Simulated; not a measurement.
# Ge: a two-dimensional strain map

This session takes Ge and sets out to strain the cell in the xy plane and along z independently.

Program: an electronic-structure code. Level of theory: DFT r2SCAN, scalar-relativistic, plane waves, PAW. These are calculated values, not measurements.

2 further runs of the same task are left out: 2 set aside as unsound or not needed. Runs told in other sessions of the task aren't counted.

## (1) Starting point

The structure is tetragonal, space group I4_1/amd (No. 141). Conventional cell: a = 5.147 Å, b = 5.147 Å, c = 2.818 Å, α = 90.00°, β = 90.00°, γ = 90.00°. Around Ge (site symmetry -4m2) lie 6 Ge at 2.67 to 2.82 Å.

As a file:

```
CELL_PARAMETERS angstrom
-2.57349 2.57349 1.40909
2.57349 -2.57349 1.40909
2.57349 2.57349 -1.40909
ATOMIC_POSITIONS crystal
Ge 0.25000 0.75000 0.50000
Ge 0.50000 0.50000 0.00000
```

It goes back to an entry of the Materials Project, which need not be the stable form.

It is the result of an earlier relaxation at this level (volume 18.66 Å³/atom; gap on the mesh: none (metal)).

## (2) The reference cell

Reference values: F = -8605.0895 eV; pressure -0.04 GPa; largest force 0.000 eV/Å; gap on the mesh none (metal). It was computed beforehand with the settings of the runs below.

## (3) Setting up a two-dimensional strain map

The cell is strained by p along both x and y and by q along z, with fractional coordinates fixed.

## (4) Point p = -0.050, q = -0.050

The input, input.yaml:

```yaml
crystal:
  lattice:
    - [-2.4448157109, 2.4448157109, 1.3386321017]
    - [2.4448157109, -2.4448157109, 1.3386321017]
    - [2.4448157109, 2.4448157109, -1.3386321017]
  atoms:
    - { symbol: Ge, position: [0.25, 0.75, 0.5] }
    - { symbol: Ge, position: [0.5, 0.5, 0.0] }
basis:
  ecutwfc: 500
kpoints:
  mp_grid: { grid: [24, 24, 24] }
hamiltonian:
  xc: r2scan
scf:
  occupations: { method: gaussian, width: 0.15 }
output:
  forces: true
  stress: true
  eigenvalues: true
```

Command:

```console
$ dft run input.yaml --threads 2 --pin off --max-ram 5120MiB --backend cpu --events-out ev --progress --plain --runs-dir out
```

Output, cut to the lines that bear on the results:

```text
Warning: RAYON_NUM_THREADS=2 ignored (pool sized by the plan → 2); use --threads N
[...]
Pseudopotentials: kind: paw
Pseudopotential: Ge, paw, valence charge 14, recommended cutoff 500 eV (meta_gga), Ge.paw
Functional definition: r2SCAN
[...]
Crystal: 2 atoms, lattice volume = 32.005 Å³
Basis set: ecut = 500 eV, 813 PW (Γ), exchange–correlation on 120×120×120 points (64 copies of the dense FFT grid, shifted against one another)
Bands: 18, of which v1, the nominal top of the filled ones, is band 14 counted from 1 (13 counted from 0)
Symmetry: 16 space group operations
Space group: I41/amd (ITA 141), of the structure as read, at distance tolerance 3.2e-5 Å
k-points: 1063 of 13824
[...]
SCF iter   1: F=—  HF=-8604.797426 eV  |F-HF|=—  |Δ(HF+E_count)|=         —  Δρ=7.86e-3  dr2=6.69e-3  dr2_τ=4.58e-3  ethr=1.77e-3  ⟨swp⟩=5.1  Hψ=79091  notcnv=0
[...]
SCF iter   6: F=-8604.847500 eV  HF=-8604.847500 eV  |F-HF|=3.27e-11  |Δ(HF+E_count)|=   4.98e-8  Δρ=1.02e-6  dr2=1.51e-10  dr2_τ=7.45e-12  ethr=7.12e-11  ⟨swp⟩=2.6  Hψ=63507  notcnv=0
[...]
SCF converged after 6 iterations
Free energy (F): -8604.847500 eV
[...]
E sigma→0 (E₀):  -8604.844069 eV
Entropy (-TS):   -0.006862 eV (-3.431 meV/atom)
Fermi energy:    13.546294 eV
[...]
--- Forces (eV/Å), atoms counted from 1 ---
  atom   1  Ge    -0.00000000    -0.00000000     0.00000000
  atom   2  Ge    -0.00000000    -0.00000000     0.00000000
[...]
--- Stress (GPa, compression-positive) ---
       16.731760       0.000000      -0.000000
        0.000000      16.731760      -0.000000
       -0.000000      -0.000000      17.090526
  P = ⅓ Tr σ = 16.8513 GPa (168.513 kbar)
--- Band table (eV; the first three rows and the last of 1063) ---
  k-point 0: bands = ["-12.1369", "-12.0504", "-12.0244", "-12.0089", "-11.8387", "-11.8387", "-11.8293", "-11.8293", "-11.7267", "-11.6312", "-1.8332", "10.0755", "10.5416", "10.5416", "16.9318", "22.6856", "22.6856", "23.1725"]
[...]
```

It took 16 s on 2 threads of Intel Xeon 6975P-C (Granite Rapids), shared host; peak memory 1 GiB.

## (5) At p = -0.050, q = 0.000

input.yaml, as its differences from that of step 4:

```diff
@@ -2,5 +2,5 @@
   lattice:
-    - [-2.4448157109, 2.4448157109, 1.3386321017]
-    - [2.4448157109, -2.4448157109, 1.3386321017]
-    - [2.4448157109, 2.4448157109, -1.3386321017]
+    - [-2.4448157109, 2.4448157109, 1.4090864228]
+    - [2.4448157109, -2.4448157109, 1.4090864228]
+    - [2.4448157109, 2.4448157109, -1.4090864228]
   atoms:
```

Command:

```console
$ dft run input.yaml --threads 2 --pin off --max-ram 5120MiB --backend cpu --events-out ev --progress --plain --runs-dir out
```

Output, cut to the lines that bear on the results:

```text
[...]
SCF converged after 6 iterations
Free energy (F): -8604.970625 eV
[...]
E sigma→0 (E₀):  -8604.967002 eV
Entropy (-TS):   -0.007246 eV (-3.623 meV/atom)
Fermi energy:    12.641135 eV
[...]
--- Forces (eV/Å), atoms counted from 1 ---
  atom   1  Ge    -0.00000000    -0.00000000     0.00000000
  atom   2  Ge    -0.00000000     0.00000000     0.00000000
[...]
--- Stress (GPa, compression-positive) ---
       11.938032       0.000000      -0.000000
        0.000000      11.938032      -0.000000
        0.000000       0.000000       7.388536
  P = ⅓ Tr σ = 10.4215 GPa (104.215 kbar)
--- Band table (eV; the first three rows and the last of 1063) ---
  k-point 0: bands = ["-12.9604", "-12.8531", "-12.8450", "-12.8052", "-12.7038", "-12.7038", "-12.6910", "-12.6910", "-12.5737", "-12.4857", "-2.2126", "9.7098", "10.0921", "10.0921", "16.4070", "20.8490", "21.0532", "21.8251"]
[...]
```

Wall time 16 s (2 threads of Intel Xeon 6975P-C (Granite Rapids), shared host); peak memory 1 GiB.

## (6) p = -0.050, q = 0.050

input.yaml, as its differences from that of step 5:

```diff
@@ -2,5 +2,5 @@
   lattice:
-    - [-2.4448157109, 2.4448157109, 1.4090864228]
-    - [2.4448157109, -2.4448157109, 1.4090864228]
-    - [2.4448157109, 2.4448157109, -1.4090864228]
+    - [-2.4448157109, 2.4448157109, 1.4795407439]
+    - [2.4448157109, -2.4448157109, 1.4795407439]
+    - [2.4448157109, 2.4448157109, -1.4795407439]
   atoms:
```

Command:

```console
$ dft run input.yaml --threads 2 --pin off --max-ram 5120MiB --backend cpu --events-out ev --progress --plain --runs-dir out
```

Output, cut to the lines that bear on the results:

```text
Warning: RAYON_NUM_THREADS=2 ignored (pool sized by the plan → 2); use --threads N
[...]
Pseudopotentials: kind: paw
Pseudopotential: Ge, paw, valence charge 14, recommended cutoff 500 eV (meta_gga), Ge.paw
Functional definition: r2SCAN
[...]
Crystal: 2 atoms, lattice volume = 35.374 Å³
Basis set: ecut = 500 eV, 901 PW (Γ), exchange–correlation on 120×120×120 points (64 copies of the dense FFT grid, shifted against one another)
Bands: 18, of which v1, the nominal top of the filled ones, is band 14 counted from 1 (13 counted from 0)
Symmetry: 16 space group operations
Space group: I41/amd (ITA 141), of the structure as read, at distance tolerance 3.3e-5 Å
k-points: 1063 of 13824
[...]
SCF iter   1: F=—  HF=-8604.983531 eV  |F-HF|=—  |Δ(HF+E_count)|=         —  Δρ=7.18e-3  dr2=5.62e-3  dr2_τ=2.80e-3  ethr=1.77e-3  ⟨swp⟩=5.1  Hψ=79313  notcnv=0
[...]
SCF iter   6: F=-8605.017642 eV  HF=-8605.017642 eV  |F-HF|=9.26e-10  |Δ(HF+E_count)|=   1.34e-6  Δρ=7.35e-6  dr2=1.48e-8  dr2_τ=1.50e-10  ethr=3.57e-10  ⟨swp⟩=3.7  Hψ=78734  notcnv=0
[...]
SCF converged after 6 iterations
Free energy (F): -8605.017642 eV
[...]
E sigma→0 (E₀):  -8605.013784 eV
Entropy (-TS):   -0.007716 eV (-3.858 meV/atom)
Fermi energy:    11.816909 eV
[...]
--- Forces (eV/Å), atoms counted from 1 ---
  atom   1  Ge     0.00000000     0.00000000     0.00000000
  atom   2  Ge     0.00000000     0.00000000     0.00000000
[...]
--- Stress (GPa, compression-positive) ---
        7.842219       0.000000       0.000000
        0.000000       7.842219      -0.000000
       -0.000000      -0.000000       1.968336
  P = ⅓ Tr σ = 5.8843 GPa (58.843 kbar)
--- Band table (eV; the first three rows and the last of 1063) ---
  k-point 0: bands = ["-13.7179", "-13.6154", "-13.5884", "-13.5528", "-13.4945", "-13.4945", "-13.4778", "-13.4778", "-13.3525", "-13.2715", "-2.5735", "9.3262", "9.6556", "9.6556", "15.9289", "18.8172", "18.9814", "20.7932"]
[...]
```

It took 16 s on 2 threads of Intel Xeon 6975P-C (Granite Rapids), shared host; peak memory 1.1 GiB.

## (7) At p = 0.000, q = -0.050

input.yaml, as its differences from that of step 6:

```diff
@@ -2,5 +2,5 @@
   lattice:
-    - [-2.4448157109, 2.4448157109, 1.4795407439]
-    - [2.4448157109, -2.4448157109, 1.4795407439]
-    - [2.4448157109, 2.4448157109, -1.4795407439]
+    - [-2.573490222, 2.573490222, 1.3386321017]
+    - [2.573490222, -2.573490222, 1.3386321017]
+    - [2.573490222, 2.573490222, -1.3386321017]
   atoms:
```

Command:

```console
$ dft run input.yaml --threads 2 --pin off --max-ram 5120MiB --backend cpu --events-out ev --progress --plain --runs-dir out
```

Output, cut to the lines that bear on the results:

```text
Warning: RAYON_NUM_THREADS=2 ignored (pool sized by the plan → 2); use --threads N
[...]
Pseudopotentials: kind: paw
Pseudopotential: Ge, paw, valence charge 14, recommended cutoff 500 eV (meta_gga), Ge.paw
Functional definition: r2SCAN
[...]
Crystal: 2 atoms, lattice volume = 35.462 Å³
Basis set: ecut = 500 eV, 877 PW (Γ), exchange–correlation on 120×120×120 points (64 copies of the dense FFT grid, shifted against one another)
Bands: 18, of which v1, the nominal top of the filled ones, is band 14 counted from 1 (13 counted from 0)
Symmetry: 16 space group operations
Space group: I41/amd (ITA 141), of the structure as read, at distance tolerance 3.3e-5 Å
k-points: 1063 of 13824
[...]
SCF iter   1: F=—  HF=-8605.009507 eV  |F-HF|=—  |Δ(HF+E_count)|=         —  Δρ=7.12e-3  dr2=5.77e-3  dr2_τ=2.40e-3  ethr=1.77e-3  ⟨swp⟩=5.1  Hψ=78954  notcnv=0
[...]
SCF iter   6: F=-8605.042624 eV  HF=-8605.042624 eV  |F-HF|=9.46e-10  |Δ(HF+E_count)|=   2.39e-8  Δρ=1.13e-6  dr2=3.26e-10  dr2_τ=3.34e-12  ethr=2.71e-11  ⟨swp⟩=2.4  Hψ=62622  notcnv=0
[...]
SCF converged after 6 iterations
Free energy (F): -8605.042624 eV
[...]
E sigma→0 (E₀):  -8605.038843 eV
Entropy (-TS):   -0.007562 eV (-3.781 meV/atom)
Fermi energy:    11.761636 eV
[...]
--- Forces (eV/Å), atoms counted from 1 ---
  atom   1  Ge     0.00000000    -0.00000000     0.00000000
  atom   2  Ge    -0.00000000    -0.00000000    -0.00000000
[...]
--- Stress (GPa, compression-positive) ---
        2.825381       0.000000       0.000000
        0.000000       2.825381      -0.000000
        0.000000      -0.000000       8.200765
  P = ⅓ Tr σ = 4.6172 GPa (46.172 kbar)
--- Band table (eV; the first three rows and the last of 1063) ---
  k-point 0: bands = ["-13.7083", "-13.6916", "-13.6588", "-13.6216", "-13.4834", "-13.4834", "-13.4789", "-13.4789", "-13.4236", "-13.3521", "-2.5809", "7.2257", "8.8779", "8.8779", "15.2361", "19.6006", "19.6006", "21.4848"]
[...]
```

Run time: 16 s. Hardware: 2 threads of Intel Xeon 6975P-C (Granite Rapids), shared host; peak memory 1 GiB.

## (8) Point p = 0.000, q = 0.050

input.yaml, as its differences from that of step 7:

```diff
@@ -2,5 +2,5 @@
   lattice:
-    - [-2.573490222, 2.573490222, 1.3386321017]
-    - [2.573490222, -2.573490222, 1.3386321017]
-    - [2.573490222, 2.573490222, -1.3386321017]
+    - [-2.573490222, 2.573490222, 1.4795407439]
+    - [2.573490222, -2.573490222, 1.4795407439]
+    - [2.573490222, 2.573490222, -1.4795407439]
   atoms:
```

Command:

```console
$ dft run input.yaml --threads 2 --pin off --max-ram 5120MiB --backend cpu --events-out ev --progress --plain --runs-dir out
```

Output, cut to the lines that bear on the results:

```text
Warning: RAYON_NUM_THREADS=2 ignored (pool sized by the plan → 2); use --threads N
[...]
Pseudopotentials: kind: paw
Pseudopotential: Ge, paw, valence charge 14, recommended cutoff 500 eV (meta_gga), Ge.paw
Functional definition: r2SCAN
[...]
Crystal: 2 atoms, lattice volume = 39.195 Å³
Basis set: ecut = 500 eV, 989 PW (Γ), exchange–correlation on 120×120×120 points (64 copies of the dense FFT grid, shifted against one another)
Bands: 18, of which v1, the nominal top of the filled ones, is band 14 counted from 1 (13 counted from 0)
Symmetry: 16 space group operations
Space group: I41/amd (ITA 141), of the structure as read, at distance tolerance 3.4e-5 Å
k-points: 1063 of 13824
[...]
SCF iter   1: F=—  HF=-8605.045531 eV  |F-HF|=—  |Δ(HF+E_count)|=         —  Δρ=6.99e-3  dr2=6.00e-3  dr2_τ=1.34e-3  ethr=1.77e-3  ⟨swp⟩=5.0  Hψ=78830  notcnv=0
[...]
SCF iter   6: F=-8605.066321 eV  HF=-8605.066321 eV  |F-HF|=6.06e-9  |Δ(HF+E_count)|=   1.09e-6  Δρ=8.82e-6  dr2=2.42e-8  dr2_τ=2.18e-10  ethr=3.57e-10  ⟨swp⟩=3.6  Hψ=76889  notcnv=0
[...]
SCF converged after 6 iterations
Free energy (F): -8605.066321 eV
[...]
E sigma→0 (E₀):  -8605.061923 eV
Entropy (-TS):   -0.008796 eV (-4.398 meV/atom)
Fermi energy:    10.222427 eV
[...]
--- Forces (eV/Å), atoms counted from 1 ---
  atom   1  Ge     0.00000000    -0.00000000     0.00000000
  atom   2  Ge    -0.00000000    -0.00000000    -0.00000000
[...]
--- Stress (GPa, compression-positive) ---
       -2.595775       0.000000       0.000000
        0.000000      -2.595775      -0.000000
        0.000000      -0.000000      -4.036272
  P = ⅓ Tr σ = -3.0759 GPa (-30.759 kbar)
--- Band table (eV; the first three rows and the last of 1063) ---
  k-point 0: bands = ["-15.1628", "-15.0966", "-15.0844", "-15.0662", "-15.0012", "-15.0012", "-14.9925", "-14.9925", "-14.9091", "-14.8474", "-3.2249", "6.6031", "8.1028", "8.1028", "14.3246", "17.3598", "17.5064", "18.2418"]
[...]
```

It took 17 s on 2 threads of Intel Xeon 6975P-C (Granite Rapids), shared host; peak memory 1.1 GiB.

## (9) Point p = 0.050, q = -0.050

input.yaml, as its differences from that of step 8:

```diff
@@ -2,5 +2,5 @@
   lattice:
-    - [-2.573490222, 2.573490222, 1.4795407439]
-    - [2.573490222, -2.573490222, 1.4795407439]
-    - [2.573490222, 2.573490222, -1.4795407439]
+    - [-2.7021647331, 2.7021647331, 1.3386321017]
+    - [2.7021647331, -2.7021647331, 1.3386321017]
+    - [2.7021647331, 2.7021647331, -1.3386321017]
   atoms:
```

Command:

```console
$ dft run input.yaml --threads 2 --pin off --max-ram 5120MiB --backend cpu --events-out ev --progress --plain --runs-dir out
```

Output, cut to the lines that bear on the results:

```text
[...]
SCF converged after 6 iterations
Free energy (F): -8605.004480 eV
[...]
E sigma→0 (E₀):  -8605.000236 eV
Entropy (-TS):   -0.008489 eV (-4.245 meV/atom)
Fermi energy:    10.235461 eV
[...]
--- Forces (eV/Å), atoms counted from 1 ---
  atom   1  Ge     0.00000000     0.00000000     0.00000000
  atom   2  Ge     0.00000000     0.00000000     0.00000000
[...]
--- Stress (GPa, compression-positive) ---
       -5.212941       0.000000      -0.000000
        0.000000      -5.212941       0.000000
       -0.000000       0.000000       3.031029
  P = ⅓ Tr σ = -2.4650 GPa (-24.650 kbar)
--- Band table (eV; the first three rows and the last of 1063) ---
  k-point 0: bands = ["-15.1427", "-15.1175", "-15.1161", "-15.0509", "-14.9402", "-14.9402", "-14.9381", "-14.9381", "-14.9191", "-14.8656", "-3.2513", "4.8110", "7.4679", "7.4679", "13.7864", "16.9018", "16.9018", "19.8847"]
[...]
```

Wall time 17 s (2 threads of Intel Xeon 6975P-C (Granite Rapids), shared host); peak memory 1.1 GiB.

## (10) p = 0.050, q = 0.000

input.yaml, as its differences from that of step 9:

```diff
@@ -2,5 +2,5 @@
   lattice:
-    - [-2.7021647331, 2.7021647331, 1.3386321017]
-    - [2.7021647331, -2.7021647331, 1.3386321017]
-    - [2.7021647331, 2.7021647331, -1.3386321017]
+    - [-2.7021647331, 2.7021647331, 1.4090864228]
+    - [2.7021647331, -2.7021647331, 1.4090864228]
+    - [2.7021647331, 2.7021647331, -1.4090864228]
   atoms:
```

Command:

```console
$ dft run input.yaml --threads 2 --pin off --max-ram 5120MiB --backend cpu --events-out ev --progress --plain --runs-dir out
```

Output, cut to the lines that bear on the results:

```text
[...]
SCF converged after 6 iterations
Free energy (F): -8604.994179 eV
[...]
E sigma→0 (E₀):  -8604.989402 eV
Entropy (-TS):   -0.009554 eV (-4.777 meV/atom)
Fermi energy:    9.498396 eV
[...]
--- Forces (eV/Å), atoms counted from 1 ---
  atom   1  Ge    -0.00000000     0.00000000     0.00000000
  atom   2  Ge    -0.00000000     0.00000000     0.00000000
[...]
--- Stress (GPa, compression-positive) ---
       -6.955538       0.000000       0.000000
        0.000000      -6.955538      -0.000000
       -0.000000      -0.000000      -3.919760
  P = ⅓ Tr σ = -5.9436 GPa (-59.436 kbar)
--- Band table (eV; the first three rows and the last of 1063) ---
  k-point 0: bands = ["-15.8151", "-15.8061", "-15.7807", "-15.7534", "-15.6706", "-15.6706", "-15.6674", "-15.6674", "-15.6294", "-15.5793", "-3.5326", "4.5662", "7.1234", "7.1234", "13.3508", "16.4143", "16.4143", "17.9695"]
[...]
```

Wall time 17 s (2 threads of Intel Xeon 6975P-C (Granite Rapids), shared host); peak memory 1.1 GiB.

## (11) p = 0.050, q = 0.050

input.yaml, as its differences from that of step 10:

```diff
@@ -2,5 +2,5 @@
   lattice:
-    - [-2.7021647331, 2.7021647331, 1.4090864228]
-    - [2.7021647331, -2.7021647331, 1.4090864228]
-    - [2.7021647331, 2.7021647331, -1.4090864228]
+    - [-2.7021647331, 2.7021647331, 1.4795407439]
+    - [2.7021647331, -2.7021647331, 1.4795407439]
+    - [2.7021647331, 2.7021647331, -1.4795407439]
   atoms:
```

Command:

```console
$ dft run input.yaml --threads 2 --pin off --max-ram 5120MiB --backend cpu --events-out ev --progress --plain --runs-dir out
```

Output, cut to the lines that bear on the results:

```text
[...]
SCF converged after 6 iterations
Free energy (F): -8604.918756 eV
[...]
E sigma→0 (E₀):  -8604.913773 eV
Entropy (-TS):   -0.009966 eV (-4.983 meV/atom)
Fermi energy:    8.827842 eV
[...]
--- Forces (eV/Å), atoms counted from 1 ---
  atom   1  Ge     0.00000000    -0.00000000     0.00000000
  atom   2  Ge     0.00000000    -0.00000000     0.00000000
[...]
--- Stress (GPa, compression-positive) ---
       -8.444717      -0.000000       0.000000
       -0.000000      -8.444717       0.000000
       -0.000000      -0.000000      -7.355736
  P = ⅓ Tr σ = -8.0817 GPa (-80.817 kbar)
--- Band table (eV; the first three rows and the last of 1063) ---
  k-point 0: bands = ["-16.4585", "-16.4308", "-16.4063", "-16.3999", "-16.3383", "-16.3383", "-16.3338", "-16.3338", "-16.2829", "-16.2360", "-3.8067", "4.2993", "6.7882", "6.7882", "12.9547", "15.8630", "15.8630", "16.0902"]
[...]
```

It took 18 s on 2 threads of Intel Xeon 6975P-C (Granite Rapids), shared host; peak memory 1.2 GiB.

## (12) p = -0.050, q = -0.025

input.yaml, as its differences from that of step 11:

```diff
@@ -2,5 +2,5 @@
   lattice:
-    - [-2.7021647331, 2.7021647331, 1.4795407439]
-    - [2.7021647331, -2.7021647331, 1.4795407439]
-    - [2.7021647331, 2.7021647331, -1.4795407439]
+    - [-2.4448157109, 2.4448157109, 1.3738592622]
+    - [2.4448157109, -2.4448157109, 1.3738592622]
+    - [2.4448157109, 2.4448157109, -1.3738592622]
   atoms:
```

Command:

```console
$ dft run input.yaml --threads 2 --pin off --max-ram 5120MiB --backend cpu --events-out ev --progress --plain --runs-dir out
```

Output, cut to the lines that bear on the results:

```text
Warning: RAYON_NUM_THREADS=2 ignored (pool sized by the plan → 2); use --threads N
[...]
Pseudopotentials: kind: paw
Pseudopotential: Ge, paw, valence charge 14, recommended cutoff 500 eV (meta_gga), Ge.paw
Functional definition: r2SCAN
[...]
Crystal: 2 atoms, lattice volume = 32.847 Å³
Basis set: ecut = 500 eV, 813 PW (Γ), exchange–correlation on 120×120×120 points (64 copies of the dense FFT grid, shifted against one another)
Bands: 18, of which v1, the nominal top of the filled ones, is band 14 counted from 1 (13 counted from 0)
Symmetry: 16 space group operations
Space group: I41/amd (ITA 141), of the structure as read, at distance tolerance 3.2e-5 Å
k-points: 1063 of 13824
[...]
SCF iter   1: F=—  HF=-8604.875437 eV  |F-HF|=—  |Δ(HF+E_count)|=         —  Δρ=7.76e-3  dr2=6.49e-3  dr2_τ=3.97e-3  ethr=1.77e-3  ⟨swp⟩=5.1  Hψ=79270  notcnv=0
[...]
SCF iter   6: F=-8604.921899 eV  HF=-8604.921899 eV  |F-HF|=1.52e-8  |Δ(HF+E_count)|=   3.24e-6  Δρ=1.18e-5  dr2=2.29e-8  dr2_τ=3.11e-10  ethr=3.57e-10  ⟨swp⟩=3.7  Hψ=79731  notcnv=0
[...]
SCF converged after 6 iterations
Free energy (F): -8604.921899 eV
[...]
E sigma→0 (E₀):  -8604.918430 eV
Entropy (-TS):   -0.006938 eV (-3.469 meV/atom)
Fermi energy:    13.091085 eV
[...]
--- Forces (eV/Å), atoms counted from 1 ---
  atom   1  Ge     0.00000000    -0.00000000     0.00000000
  atom   2  Ge     0.00000000    -0.00000000     0.00000000
[...]
--- Stress (GPa, compression-positive) ---
       14.305406       0.000000      -0.000000
        0.000000      14.305406       0.000000
       -0.000000       0.000000      11.434957
  P = ⅓ Tr σ = 13.3486 GPa (133.486 kbar)
--- Band table (eV; the first three rows and the last of 1063) ---
  k-point 0: bands = ["-12.5572", "-12.4537", "-12.4474", "-12.4128", "-12.2810", "-12.2810", "-12.2699", "-12.2699", "-12.1590", "-12.0673", "-2.0253", "9.8944", "10.3150", "10.3150", "16.6632", "21.9768", "22.2227", "22.2769"]
[...]
```

It took 16 s on 2 threads of Intel Xeon 6975P-C (Granite Rapids), shared host; peak memory 1 GiB.

## (13) Point p = -0.050, q = 0.025

input.yaml, as its differences from that of step 12:

```diff
@@ -2,5 +2,5 @@
   lattice:
-    - [-2.4448157109, 2.4448157109, 1.3738592622]
-    - [2.4448157109, -2.4448157109, 1.3738592622]
-    - [2.4448157109, 2.4448157109, -1.3738592622]
+    - [-2.4448157109, 2.4448157109, 1.4443135834]
+    - [2.4448157109, -2.4448157109, 1.4443135834]
+    - [2.4448157109, 2.4448157109, -1.4443135834]
   atoms:
```

Command:

```console
$ dft run input.yaml --threads 2 --pin off --max-ram 5120MiB --backend cpu --events-out ev --progress --plain --runs-dir out
```

Output, cut to the lines that bear on the results:

```text
[...]
SCF converged after 6 iterations
Free energy (F): -8605.001237 eV
[...]
E sigma→0 (E₀):  -8604.997533 eV
Entropy (-TS):   -0.007408 eV (-3.704 meV/atom)
Fermi energy:    12.213619 eV
[...]
--- Forces (eV/Å), atoms counted from 1 ---
  atom   1  Ge     0.00000000     0.00000000     0.00000000
  atom   2  Ge     0.00000000     0.00000000     0.00000000
[...]
--- Stress (GPa, compression-positive) ---
        9.774597       0.000000       0.000000
        0.000000       9.774597       0.000000
       -0.000000       0.000000       4.367753
  P = ⅓ Tr σ = 7.9723 GPa (79.723 kbar)
--- Band table (eV; the first three rows and the last of 1063) ---
  k-point 0: bands = ["-13.3475", "-13.2426", "-13.2234", "-13.1855", "-13.1082", "-13.1082", "-13.0934", "-13.0934", "-12.9716", "-12.8872", "-2.3954", "9.5207", "9.8723", "9.8723", "16.1622", "19.7963", "19.9758", "21.3293"]
[...]
```

Run time: 16 s. Hardware: 2 threads of Intel Xeon 6975P-C (Granite Rapids), shared host; peak memory 1.1 GiB.

(Continued in part 2 of 2.)
